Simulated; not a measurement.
# VH2O (sextet): r2SCAN, B97M-V over a scan of the distance V1–O2, def2-SVP

Aim: run VH2O (sextet) with these functionals over a scan of the distance V1–O2, and hold them against the top wave-function level at the same points.

Computed with an electronic-structure code, Gaussian basis. Level: def2-SVP, all electrons in the functionals.

The runs, in order: r2SCAN, B97M-V, at 1.768 Å; 1.976 Å; 2.202 Å; 2.449 Å; 2.663 Å; 2.985 Å; 3.562 Å; 4.170 Å; 4.755 Å; 6.089 Å; 7.371 Å.

30 further runs of the same task are left out: 11 for a known fault of the program, 15 that didn't finish, 4 set aside as unsound or not needed.

### 1 The geometry

The geometry derives from a PBE0/def2-TZVP stationary point (not a proven minimum). One bond is set to the value named and the two fragments are kept rigid.

4 atoms, charge 0, spin multiplicity 6.

Atoms are counted from 1 here; the program's logs count them from 0.

Bond lengths: V1–O2 2.202 Å, O2–H3 0.962 Å, O2–H4 0.962 Å. Angles: V1–O2–H3 125.8°, V1–O2–H4 125.8°, H3–O2–H4 108.4°.

No dispersion term is added; B97M-V holds VV10 nonlocal correlation.

The geometry shown and the zero of energy belong to the point 2.202 Å. The yardstick, UCCSD(T), and other wave-function levels (R restricted, U unrestricted, valence and pair active spaces) come from earlier runs.

### 2 r2SCAN, 1.768 Å

File in.yaml:

```yaml
crystal:
  periodic: [false, false, false]
  atoms:
    - {symbol: V, position_ang: [0.000000, 0.000000, 0.478342]}
    - {symbol: O, position_ang: [0.000000, 0.000000, -1.289658]}
    - {symbol: H, position_ang: [0.000000, 0.780254, -1.852159]}
    - {symbol: H, position_ang: [0.000000, -0.780254, -1.852159]}
basis:
  gaussian: {orbitals: def2-SVP}
magnetization: {spin_polarized: true, initial_magnetization: 5}
hamiltonian: {xc: {name: r2SCAN}}
```

Launch:

```bash
dft run in.yaml --threads 1 --pin off --events-out ev --progress --plain --max-ram 2393MiB
```

What it wrote:

```text
Functional definition: r2SCAN
  name "r2SCAN"
  cite "Furness, Kaplan, Ning, Perdew & Sun, J. Phys. Chem. Lett. 11, 8208 (2020) doi:10.1021/acs.jpclett.0c02405"
  cite "Furness, Kaplan, Ning, Perdew & Sun, J. Phys. Chem. Lett. 11, 9248 (2020) doi:10.1021/acs.jpclett.0c03077"
  parent r2scan
  parameter k0 = 0.174
  parameter k1 = 0.065
  parameter a1 = 4.9479
  exchange = r2scan_x(k0 = k0, k1 = k1, a1 = a1)
  correlation = r2scan_c
641 factors; their error is unknown
mean field evaluation 1: about -27738.1662 eV, gradient 5.7e1 eV
mean field evaluation 2: about -27661.7348 eV, gradient 9.7e1 eV
mean field evaluation 4: about -27755.8926 eV, gradient 1.4e1 eV
mean field evaluation 8: about -27756.6744 eV, gradient 1.5e-1 eV
mean field evaluation 16: about -27756.6592 eV, gradient 3.7e-4 eV
mean field evaluation 32: about -27755.4023 eV, gradient 8.7e0 eV
mean field evaluation 64: about -27756.3868 eV, gradient 2.6e0 eV
mean field evaluation 96: about -27748.8287 eV, gradient 2.5e1 eV
mean field evaluation 128: about -27756.1628 eV, gradient 2.9e0 eV
mean field -27756.65917997 eV, -1020.0384107244 hartree, gradient 6.1e-6 eV, S^2 8.752562; 12 other end points of the search recorded, 0 dependent functions left out
reference -27756.65921330 eV, -1020.0384119493 hartree; 19, 14 occupied and 36, 41 virtual orbitals, 641 factors
Total energy: -27756.65921330 eV, -1020.0384119493 hartree
```

Run time: 36 s. Hardware: 1 thread of Arm Neoverse V2, shared host.

From the report: ⟨S²⟩ of the determinant 8.753 (pure sextet: 8.75).

### 3 r2SCAN, 1.976 Å

File in.yaml:

```yaml
crystal:
  periodic: [false, false, false]
  atoms:
    - {symbol: V, position_ang: [0.000000, 0.000000, 0.532683]}
    - {symbol: O, position_ang: [0.000000, 0.000000, -1.443317]}
    - {symbol: H, position_ang: [0.000000, 0.780254, -2.005818]}
    - {symbol: H, position_ang: [0.000000, -0.780254, -2.005818]}
basis:
  gaussian: {orbitals: def2-SVP}
magnetization: {spin_polarized: true, initial_magnetization: 5}
hamiltonian: {xc: {name: r2SCAN}}
output: {forces: true}
```

Same command.

What it wrote (excerpt; [...] marks lines left out):

```text
Functional definition: r2SCAN
  name "r2SCAN"
  cite "Furness, Kaplan, Ning, Perdew & Sun, J. Phys. Chem. Lett. 11, 8208 (2020) doi:10.1021/acs.jpclett.0c02405"
  cite "Furness, Kaplan, Ning, Perdew & Sun, J. Phys. Chem. Lett. 11, 9248 (2020) doi:10.1021/acs.jpclett.0c03077"
  parent r2scan
[...]
641 factors; their error is unknown
[...]
mean field -27757.39274086 eV, -1020.0653685901 hartree, gradient 5.7e-6 eV, S^2 8.751854; 13 other end points of the search recorded, 0 dependent functions left out
[...]
reference -27757.39277465 eV, -1020.0653698318 hartree; 19, 14 occupied and 36, 41 virtual orbitals, 641 factors
Total energy: -27757.39277465 eV, -1020.0653698318 hartree
Atom 0 at     0.000000     0.000000     0.532683 Å, force    -0.000000     0.000000     1.653882 eV/Å
Atom 1 at     0.000000     0.000000    -1.443317 Å, force    -0.000000     0.000000    -0.749591 eV/Å
Atom 2 at     0.000000     0.780254    -2.005818 Å, force     0.000000     0.467347    -0.452146 eV/Å
Atom 3 at     0.000000    -0.780254    -2.005818 Å, force     0.000000    -0.467347    -0.452146 eV/Å
Dipole moment:     0.000000     0.000000    -0.831447 e Å
```

Wall time 38 s (1 thread of Arm Neoverse V2, shared host).

From the report: ⟨S²⟩ of the determinant 8.752 (pure sextet: 8.75).

### 4 r2SCAN, 2.202 Å

File in.yaml:

```yaml
crystal:
  periodic: [false, false, false]
  atoms:
    - {symbol: V, position_ang: [0.000000, 0.000000, 0.591702]}
    - {symbol: O, position_ang: [0.000000, 0.000000, -1.610202]}
    - {symbol: H, position_ang: [0.000000, 0.780254, -2.172703]}
    - {symbol: H, position_ang: [0.000000, -0.780254, -2.172703]}
basis:
  gaussian: {orbitals: def2-SVP}
magnetization: {spin_polarized: true, initial_magnetization: 5}
hamiltonian: {xc: {name: r2SCAN}}
```

Same command.

What it wrote (excerpt; [...] marks lines left out):

```text
Functional definition: r2SCAN
  name "r2SCAN"
  cite "Furness, Kaplan, Ning, Perdew & Sun, J. Phys. Chem. Lett. 11, 8208 (2020) doi:10.1021/acs.jpclett.0c02405"
  cite "Furness, Kaplan, Ning, Perdew & Sun, J. Phys. Chem. Lett. 11, 9248 (2020) doi:10.1021/acs.jpclett.0c03077"
  parent r2scan
[...]
641 factors; their error is unknown
[...]
mean field -27757.53428679 eV, -1020.0705703071 hartree, gradient 8.5e-6 eV, S^2 8.751465; 9 other end points of the search recorded, 0 dependent functions left out
reference -27757.53432081 eV, -1020.0705715574 hartree; 19, 14 occupied and 36, 41 virtual orbitals, 641 factors
Total energy: -27757.53432081 eV, -1020.0705715574 hartree
```

Run time: 41 s. Hardware: 1 thread of Arm Neoverse V2, shared host.

From the report: ⟨S²⟩ of the determinant 8.751 (pure sextet: 8.75).

### 5 r2SCAN, 2.449 Å

File in.yaml:

```yaml
crystal:
  periodic: [false, false, false]
  atoms:
    - {symbol: V, position_ang: [0.000000, 0.000000, 0.656257]}
    - {symbol: O, position_ang: [0.000000, 0.000000, -1.792743]}
    - {symbol: H, position_ang: [0.000000, 0.780254, -2.355244]}
    - {symbol: H, position_ang: [0.000000, -0.780254, -2.355244]}
basis:
  gaussian: {orbitals: def2-SVP}
magnetization: {spin_polarized: true, initial_magnetization: 5}
hamiltonian: {xc: {name: r2SCAN}}
output: {forces: true}
```

Same command.

What it wrote (excerpt; [...] marks lines left out):

```text
Functional definition: r2SCAN
  name "r2SCAN"
  cite "Furness, Kaplan, Ning, Perdew & Sun, J. Phys. Chem. Lett. 11, 8208 (2020) doi:10.1021/acs.jpclett.0c02405"
  cite "Furness, Kaplan, Ning, Perdew & Sun, J. Phys. Chem. Lett. 11, 9248 (2020) doi:10.1021/acs.jpclett.0c03077"
  parent r2scan
[...]
641 factors; their error is unknown
[...]
mean field -27757.43702237 eV, -1020.0669959056 hartree, gradient 4.5e-6 eV, S^2 8.751206; 8 other end points of the search recorded, 0 dependent functions left out
[...]
reference -27757.43705674 eV, -1020.0669971685 hartree; 19, 14 occupied and 36, 41 virtual orbitals, 641 factors
Total energy: -27757.43705674 eV, -1020.0669971685 hartree
Atom 0 at     0.000000     0.000000     0.656257 Å, force     0.000000     0.000000    -0.571113 eV/Å
Atom 1 at     0.000000     0.000000    -1.792743 Å, force    -0.000000     0.000000     1.049490 eV/Å
Atom 2 at     0.000000     0.780254    -2.355244 Å, force     0.000000     0.060821    -0.239189 eV/Å
Atom 3 at     0.000000    -0.780254    -2.355244 Å, force     0.000000    -0.060821    -0.239189 eV/Å
Dipole moment:    -0.000000     0.000000    -0.842940 e Å
```

It took 36 s on 1 thread of Arm Neoverse V2, shared host.

From the report: ⟨S²⟩ of the determinant 8.751 (pure sextet: 8.75).

From 2.202 Å: +0.097 eV.

### 6 r2SCAN, 2.663 Å

File in.yaml:

```yaml
crystal:
  periodic: [false, false, false]
  atoms:
    - {symbol: V, position_ang: [0.000000, 0.000000, 0.712165]}
    - {symbol: O, position_ang: [0.000000, 0.000000, -1.950835]}
    - {symbol: H, position_ang: [0.000000, 0.780254, -2.513336]}
    - {symbol: H, position_ang: [0.000000, -0.780254, -2.513336]}
basis:
  gaussian: {orbitals: def2-SVP}
magnetization: {spin_polarized: true, initial_magnetization: 5}
hamiltonian: {xc: {name: r2SCAN}}
```

The command is unchanged.

What it wrote (excerpt; [...] marks lines left out):

```text
Functional definition: r2SCAN
  name "r2SCAN"
  cite "Furness, Kaplan, Ning, Perdew & Sun, J. Phys. Chem. Lett. 11, 8208 (2020) doi:10.1021/acs.jpclett.0c02405"
  cite "Furness, Kaplan, Ning, Perdew & Sun, J. Phys. Chem. Lett. 11, 9248 (2020) doi:10.1021/acs.jpclett.0c03077"
  parent r2scan
[...]
641 factors; their error is unknown
[...]
mean field -27757.31040191 eV, -1020.0623426896 hartree, gradient 6.2e-6 eV, S^2 8.751056; 8 other end points of the search recorded, 0 dependent functions left out
reference -27757.31043650 eV, -1020.0623439605 hartree; 19, 14 occupied and 36, 41 virtual orbitals, 641 factors
Total energy: -27757.31043650 eV, -1020.0623439605 hartree
```

Run time: 52 s. Hardware: 1 thread of Arm Neoverse V2, shared host.

From the report: ⟨S²⟩ of the determinant 8.751 (pure sextet: 8.75).

From 2.202 Å: +0.224 eV.

### 7 r2SCAN, 2.985 Å

File in.yaml:

```yaml
crystal:
  periodic: [false, false, false]
  atoms:
    - {symbol: V, position_ang: [0.000000, 0.000000, 2.520000]}
    - {symbol: O, position_ang: [0.000000, 0.000000, -0.464999]}
    - {symbol: H, position_ang: [0.000000, 0.780254, -1.027500]}
    - {symbol: H, position_ang: [0.000000, -0.780254, -1.027500]}
basis:
  gaussian: {orbitals: def2-SVP}
magnetization: {spin_polarized: true, initial_magnetization: 5}
hamiltonian: {xc: {name: r2SCAN}}
```

The command is unchanged.

What it wrote (excerpt; [...] marks lines left out):

```text
Functional definition: r2SCAN
  name "r2SCAN"
  cite "Furness, Kaplan, Ning, Perdew & Sun, J. Phys. Chem. Lett. 11, 8208 (2020) doi:10.1021/acs.jpclett.0c02405"
  cite "Furness, Kaplan, Ning, Perdew & Sun, J. Phys. Chem. Lett. 11, 9248 (2020) doi:10.1021/acs.jpclett.0c03077"
  parent r2scan
[...]
641 factors; their error is unknown
[...]
mean field -27757.14691370 eV, -1020.0563346086 hartree, gradient 9.7e-6 eV, S^2 8.750917; 8 other end points of the search recorded, 0 dependent functions left out
reference -27757.14694851 eV, -1020.0563358878 hartree; 19, 14 occupied and 36, 41 virtual orbitals, 641 factors
Total energy: -27757.14694851 eV, -1020.0563358878 hartree
```

Wall time 57 s (1 thread of Arm Neoverse V2, shared host).

From the report: ⟨S²⟩ of the determinant 8.751 (pure sextet: 8.75).

From 2.202 Å: +0.387 eV.

### 8 r2SCAN, 3.562 Å

File in.yaml:

```yaml
crystal:
  periodic: [false, false, false]
  atoms:
    - {symbol: V, position_ang: [0.000000, 0.000000, 2.952750]}
    - {symbol: O, position_ang: [0.000000, 0.000000, -0.609249]}
    - {symbol: H, position_ang: [0.000000, 0.780254, -1.171750]}
    - {symbol: H, position_ang: [0.000000, -0.780254, -1.171750]}
basis:
  gaussian: {orbitals: def2-SVP}
magnetization: {spin_polarized: true, initial_magnetization: 5}
hamiltonian: {xc: {name: r2SCAN}}
output: {forces: true}
```

Same command.

What it wrote (excerpt; [...] marks lines left out):

```text
Functional definition: r2SCAN
  name "r2SCAN"
  cite "Furness, Kaplan, Ning, Perdew & Sun, J. Phys. Chem. Lett. 11, 8208 (2020) doi:10.1021/acs.jpclett.0c02405"
  cite "Furness, Kaplan, Ning, Perdew & Sun, J. Phys. Chem. Lett. 11, 9248 (2020) doi:10.1021/acs.jpclett.0c03077"
  parent r2scan
[...]
641 factors; their error is unknown
[...]
mean field -27756.97327194 eV, -1020.0499533916 hartree, gradient 2.0e-6 eV, S^2 8.750777; 22 other end points of the search recorded, 0 dependent functions left out
[...]
reference -27756.97331069 eV, -1020.0499548154 hartree; 19, 14 occupied and 36, 41 virtual orbitals, 641 factors
Total energy: -27756.97331069 eV, -1020.0499548154 hartree
Atom 0 at     0.000000     0.000000     2.952750 Å, force    -0.000000     0.000000    -0.194466 eV/Å
Atom 1 at     0.000000     0.000000    -0.609249 Å, force     0.000000     0.000000     0.832981 eV/Å
Atom 2 at     0.000000     0.780254    -1.171750 Å, force    -0.000000    -0.181046    -0.319257 eV/Å
Atom 3 at     0.000000    -0.780254    -1.171750 Å, force    -0.000000     0.181046    -0.319257 eV/Å
Dipole moment:    -0.000000    -0.000000    -0.594991 e Å
```

It took 3.8 min on 1 thread of Arm Neoverse V2, shared host.

From the report: ⟨S²⟩ of the determinant 8.751 (pure sextet: 8.75).

From 2.202 Å: +0.561 eV.

### 9 r2SCAN, 4.170 Å

File in.yaml:

```yaml
crystal:
  periodic: [false, false, false]
  atoms:
    - {symbol: V, position_ang: [0.000000, 0.000000, 3.408750]}
    - {symbol: O, position_ang: [0.000000, 0.000000, -0.761250]}
    - {symbol: H, position_ang: [0.000000, 0.780254, -1.323750]}
    - {symbol: H, position_ang: [0.000000, -0.780254, -1.323750]}
basis:
  gaussian: {orbitals: def2-SVP}
magnetization: {spin_polarized: true, initial_magnetization: 5}
hamiltonian: {xc: {name: r2SCAN}}
output: {forces: true}
```

Launched as before.

What it wrote (excerpt; [...] marks lines left out):

```text
Functional definition: r2SCAN
  name "r2SCAN"
  cite "Furness, Kaplan, Ning, Perdew & Sun, J. Phys. Chem. Lett. 11, 8208 (2020) doi:10.1021/acs.jpclett.0c02405"
  cite "Furness, Kaplan, Ning, Perdew & Sun, J. Phys. Chem. Lett. 11, 9248 (2020) doi:10.1021/acs.jpclett.0c03077"
  parent r2scan
[...]
641 factors; their error is unknown
[...]
mean field -27756.90017473 eV, -1020.0472671187 hartree, gradient 2.2e-9 eV, S^2 8.750672; 15 other end points of the search recorded, 0 dependent functions left out
[...]
reference -27756.90021729 eV, -1020.0472686826 hartree; 19, 14 occupied and 36, 41 virtual orbitals, 641 factors
Total energy: -27756.90021729 eV, -1020.0472686826 hartree
Atom 0 at     0.000000     0.000000     3.408750 Å, force     0.000000     0.000000    -0.064584 eV/Å
Atom 1 at     0.000000     0.000000    -0.761250 Å, force    -0.000000     0.000000     0.754218 eV/Å
Atom 2 at     0.000000     0.780254    -1.323750 Å, force     0.000000    -0.217082    -0.344817 eV/Å
Atom 3 at     0.000000    -0.780254    -1.323750 Å, force     0.000000     0.217082    -0.344817 eV/Å
Dipole moment:     0.000000     0.000000    -0.509762 e Å
```

Wall time 2.7 min (1 thread of Arm Neoverse V2, shared host).

From the report: ⟨S²⟩ of the determinant 8.751 (pure sextet: 8.75).

From 2.202 Å: +0.634 eV.

### 10 r2SCAN, 4.755 Å

File in.yaml:

```yaml
crystal:
  periodic: [false, false, false]
  atoms:
    - {symbol: V, position_ang: [0.000000, 0.000000, 3.847501]}
    - {symbol: O, position_ang: [0.000000, 0.000000, -0.907499]}
    - {symbol: H, position_ang: [0.000000, 0.780254, -1.470000]}
    - {symbol: H, position_ang: [0.000000, -0.780254, -1.470000]}
basis:
  gaussian: {orbitals: def2-SVP}
magnetization: {spin_polarized: true, initial_magnetization: 5}
hamiltonian: {xc: {name: r2SCAN}}
```

Same command.

What it wrote (excerpt; [...] marks lines left out):

```text
Functional definition: r2SCAN
  name "r2SCAN"
  cite "Furness, Kaplan, Ning, Perdew & Sun, J. Phys. Chem. Lett. 11, 8208 (2020) doi:10.1021/acs.jpclett.0c02405"
  cite "Furness, Kaplan, Ning, Perdew & Sun, J. Phys. Chem. Lett. 11, 9248 (2020) doi:10.1021/acs.jpclett.0c03077"
  parent r2scan
[...]
641 factors; their error is unknown
[...]
mean field -27756.87720504 eV, -1020.0464229980 hartree, gradient 5.2e-6 eV, S^2 8.750630; 10 other end points of the search recorded, 0 dependent functions left out
reference -27756.87724621 eV, -1020.0464245110 hartree; 19, 14 occupied and 36, 41 virtual orbitals, 641 factors
Total energy: -27756.87724621 eV, -1020.0464245110 hartree
```

Wall time 97 s (1 thread of Arm Neoverse V2, shared host).

From the report: ⟨S²⟩ of the determinant 8.751 (pure sextet: 8.75).

From 2.202 Å: +0.657 eV.

### 11 r2SCAN, 6.089 Å

File in.yaml:

```yaml
crystal:
  periodic: [false, false, false]
  atoms:
    - {symbol: V, position_ang: [0.000000, 0.000000, 4.848000]}
    - {symbol: O, position_ang: [0.000000, 0.000000, -1.241000]}
    - {symbol: H, position_ang: [0.000000, 0.780254, -1.803501]}
    - {symbol: H, position_ang: [0.000000, -0.780254, -1.803501]}
basis:
  gaussian: {orbitals: def2-SVP}
magnetization: {spin_polarized: true, initial_magnetization: 5}
hamiltonian: {xc: {name: r2SCAN}}
```

The command is unchanged.

What it wrote (excerpt; [...] marks lines left out):

```text
Functional definition: r2SCAN
  name "r2SCAN"
  cite "Furness, Kaplan, Ning, Perdew & Sun, J. Phys. Chem. Lett. 11, 8208 (2020) doi:10.1021/acs.jpclett.0c02405"
  cite "Furness, Kaplan, Ning, Perdew & Sun, J. Phys. Chem. Lett. 11, 9248 (2020) doi:10.1021/acs.jpclett.0c03077"
  parent r2scan
[...]
641 factors; their error is unknown
[...]
mean field -27756.85959121 eV, -1020.0457757020 hartree, gradient 4.6e-6 eV, S^2 8.750619; 7 other end points of the search recorded, 0 dependent functions left out
reference -27756.85962507 eV, -1020.0457769461 hartree; 19, 14 occupied and 36, 41 virtual orbitals, 641 factors
Total energy: -27756.85962507 eV, -1020.0457769461 hartree
```

Run time: 74 s. Hardware: 1 thread of Arm Neoverse V2, shared host.

From the report: ⟨S²⟩ of the determinant 8.751 (pure sextet: 8.75).

From 2.202 Å: +0.675 eV.

### 12 r2SCAN, 7.371 Å

File in.yaml:

```yaml
crystal:
  periodic: [false, false, false]
  atoms:
    - {symbol: V, position_ang: [0.000000, 0.000000, 5.809500]}
    - {symbol: O, position_ang: [0.000000, 0.000000, -1.561500]}
    - {symbol: H, position_ang: [0.000000, 0.780254, -2.124000]}
    - {symbol: H, position_ang: [0.000000, -0.780254, -2.124000]}
basis:
  gaussian: {orbitals: def2-SVP}
magnetization: {spin_polarized: true, initial_magnetization: 5}
hamiltonian: {xc: {name: r2SCAN}}
```

The command is unchanged.

What it wrote (excerpt; [...] marks lines left out):

```text
Functional definition: r2SCAN
  name "r2SCAN"
  cite "Furness, Kaplan, Ning, Perdew & Sun, J. Phys. Chem. Lett. 11, 8208 (2020) doi:10.1021/acs.jpclett.0c02405"
  cite "Furness, Kaplan, Ning, Perdew & Sun, J. Phys. Chem. Lett. 11, 9248 (2020) doi:10.1021/acs.jpclett.0c03077"
  parent r2scan
[...]
641 factors; their error is unknown
[...]
mean field -27756.85517725 eV, -1020.0456134918 hartree, gradient 6.2e-6 eV, S^2 8.750619; 7 other end points of the search recorded, 0 dependent functions left out
reference -27756.85521102 eV, -1020.0456147327 hartree; 19, 14 occupied and 36, 41 virtual orbitals, 641 factors
Total energy: -27756.85521102 eV, -1020.0456147327 hartree
```

Wall time 2 min (1 thread of Arm Neoverse V2, shared host).

From the report: ⟨S²⟩ of the determinant 8.751 (pure sextet: 8.75).

From 2.202 Å: +0.679 eV.

### 13 B97M-V, 1.768 Å

File in.yaml:

```yaml
crystal:
  periodic: [false, false, false]
  atoms:
    - {symbol: V, position_ang: [0.000000, 0.000000, 0.478342]}
    - {symbol: O, position_ang: [0.000000, 0.000000, -1.289658]}
    - {symbol: H, position_ang: [0.000000, 0.780254, -1.852159]}
    - {symbol: H, position_ang: [0.000000, -0.780254, -1.852159]}
basis:
  gaussian: {orbitals: def2-SVP}
magnetization: {spin_polarized: true, initial_magnetization: 5}
hamiltonian: {xc: {name: B97M-V}}
```

Same command.

What it wrote (excerpt; [...] marks lines left out):

```text
Functional definition: B97M-V
  name "B97M-V"
  cite "Mardirossian & Head-Gordon, J. Chem. Phys. 142, 074111 (2015) doi:10.1063/1.4907719"
  cite "Becke, J. Chem. Phys. 107, 8554 (1997) doi:10.1063/1.475007"
  cite "Vydrov & Van Voorhis, J. Chem. Phys. 133, 244103 (2010) doi:10.1063/1.3521275"
  # Of w^i u^j: cxij and so on, Table III.
[...]
  gx(w, u) = cx00 + cx01*u + cx02*u^2 + (cx10 + cx11*u)*w
  gss(w, u) = css00 + css02*u^2 + css10*w + (css32*w^3 + css42*w^4)*u^2
  gos(w, u) = cos00 + cos01*u + cos03*u^3 + cos10*w + cos32*w^3*u^2
[...]
      + integral(e_c_pw_mod_opposite_spin*gos(b97_w_opposite, b97_u_opposite)) + vv10(b, c)
641 factors; their error is unknown
[...]
mean field -27751.54966064 eV, -1019.8506393525 hartree, gradient 6.7e-6 eV, S^2 8.752476; 9 other end points of the search recorded, 0 dependent functions left out
reference -27751.54973354 eV, -1019.8506420316 hartree; 19, 14 occupied and 36, 41 virtual orbitals, 641 factors
Total energy: -27751.54973354 eV, -1019.8506420316 hartree
```

It took 69 s on 1 thread of Arm Neoverse V2, shared host; peak memory 0.26 GiB.

From the report: ⟨S²⟩ of the determinant 8.752 (pure sextet: 8.75).

### 14 B97M-V, 1.976 Å

File in.yaml:

```yaml
crystal:
  periodic: [false, false, false]
  atoms:
    - {symbol: V, position_ang: [0.000000, 0.000000, 0.532683]}
    - {symbol: O, position_ang: [0.000000, 0.000000, -1.443317]}
    - {symbol: H, position_ang: [0.000000, 0.780254, -2.005818]}
    - {symbol: H, position_ang: [0.000000, -0.780254, -2.005818]}
basis:
  gaussian: {orbitals: def2-SVP}
magnetization: {spin_polarized: true, initial_magnetization: 5}
hamiltonian: {xc: {name: B97M-V}}
```

The command is unchanged.

What it wrote (excerpt; [...] marks lines left out):

```text
Functional definition: B97M-V
  name "B97M-V"
  cite "Mardirossian & Head-Gordon, J. Chem. Phys. 142, 074111 (2015) doi:10.1063/1.4907719"
  cite "Becke, J. Chem. Phys. 107, 8554 (1997) doi:10.1063/1.475007"
  cite "Vydrov & Van Voorhis, J. Chem. Phys. 133, 244103 (2010) doi:10.1063/1.3521275"
  # Of w^i u^j: cxij and so on, Table III.
[...]
  gx(w, u) = cx00 + cx01*u + cx02*u^2 + (cx10 + cx11*u)*w
  gss(w, u) = css00 + css02*u^2 + css10*w + (css32*w^3 + css42*w^4)*u^2
  gos(w, u) = cos00 + cos01*u + cos03*u^3 + cos10*w + cos32*w^3*u^2
[...]
      + integral(e_c_pw_mod_opposite_spin*gos(b97_w_opposite, b97_u_opposite)) + vv10(b, c)
641 factors; their error is unknown
[...]
mean field -27752.33320271 eV, -1019.8794339926 hartree, gradient 2.1e-6 eV, S^2 8.751921; 9 other end points of the search recorded, 0 dependent functions left out
reference -27752.33327847 eV, -1019.8794367766 hartree; 19, 14 occupied and 36, 41 virtual orbitals, 641 factors
Total energy: -27752.33327847 eV, -1019.8794367766 hartree
```

Run time: 71 s. Hardware: 1 thread of Arm Neoverse V2, shared host; peak memory 0.26 GiB.

From the report: ⟨S²⟩ of the determinant 8.752 (pure sextet: 8.75).

(Part 1 of 2 ends here.)
